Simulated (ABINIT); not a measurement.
IrRu:

```
Ir Ru
1.0
     2.72491    0.00000    0.00000
    -1.36246    2.35984    0.00000
     0.00000    0.00000    4.33070
Ir Ru
1 1
Direct
  0.00000 0.00000 0.50000
  0.66667 0.33333 0.00000
```

The cell comes from a database or a generator and needn't be the stable form of this composition.

| Item | Value |
| --- | --- |
| Program | ABINIT 10.8.3 (patched build) |
| Task | single point |
| Functional | PBE |
| Potentials or basis | JTH PAW PBE v2.0 |
| Cutoff | 435 eV |
| k mesh | 11 × 11 × 6 |
| Occupations | fermi-dirac, width 0.05 eV |
| Spin | no spin polarisation |

On this cell: pressure 4.9 GPa; largest force under 0.003 eV/Å; band gap on the k mesh none (metal or under the smearing width).

The same run follows on a disturbed copy (atoms moved at random, drawn with an rms of 0.05 Å):

```
Ir Ru
1.0
     2.72491    0.00000    0.00000
    -1.36246    2.35984    0.00000
     0.00000    0.00000    4.33070
Ir Ru
1 1
Direct
  0.00214 0.99904 0.49284
  0.64630 0.31416 0.99428
```

Question: What does the disturbed cell give?

Answer: The energy (extrapolated to zero smearing) moves by +6.1 meV/atom; pressure 5.0 GPa; largest force 0.405 eV/Å; band gap on the k mesh none (metal or under the smearing width).

Forces in eV/Å, atoms in the order of the input:
```
Ir  -0.248 -0.308  0.087
Ru   0.248  0.308 -0.087
```

Stress tensor (GPa, compression positive):
```
 5.85  0.50 -0.03
 0.50  4.79 -0.07
-0.03 -0.07  4.41
```

Timing: of two timed runs behind this (PBE single point; inputs of 2 atoms), the shorter needed 27 s of wall time and the longer 2.4 min, on one thread of Arm Neoverse V2. Launch command: `abinit run.abi > log 2>&1`. The hosts were shared, so the times are rough.
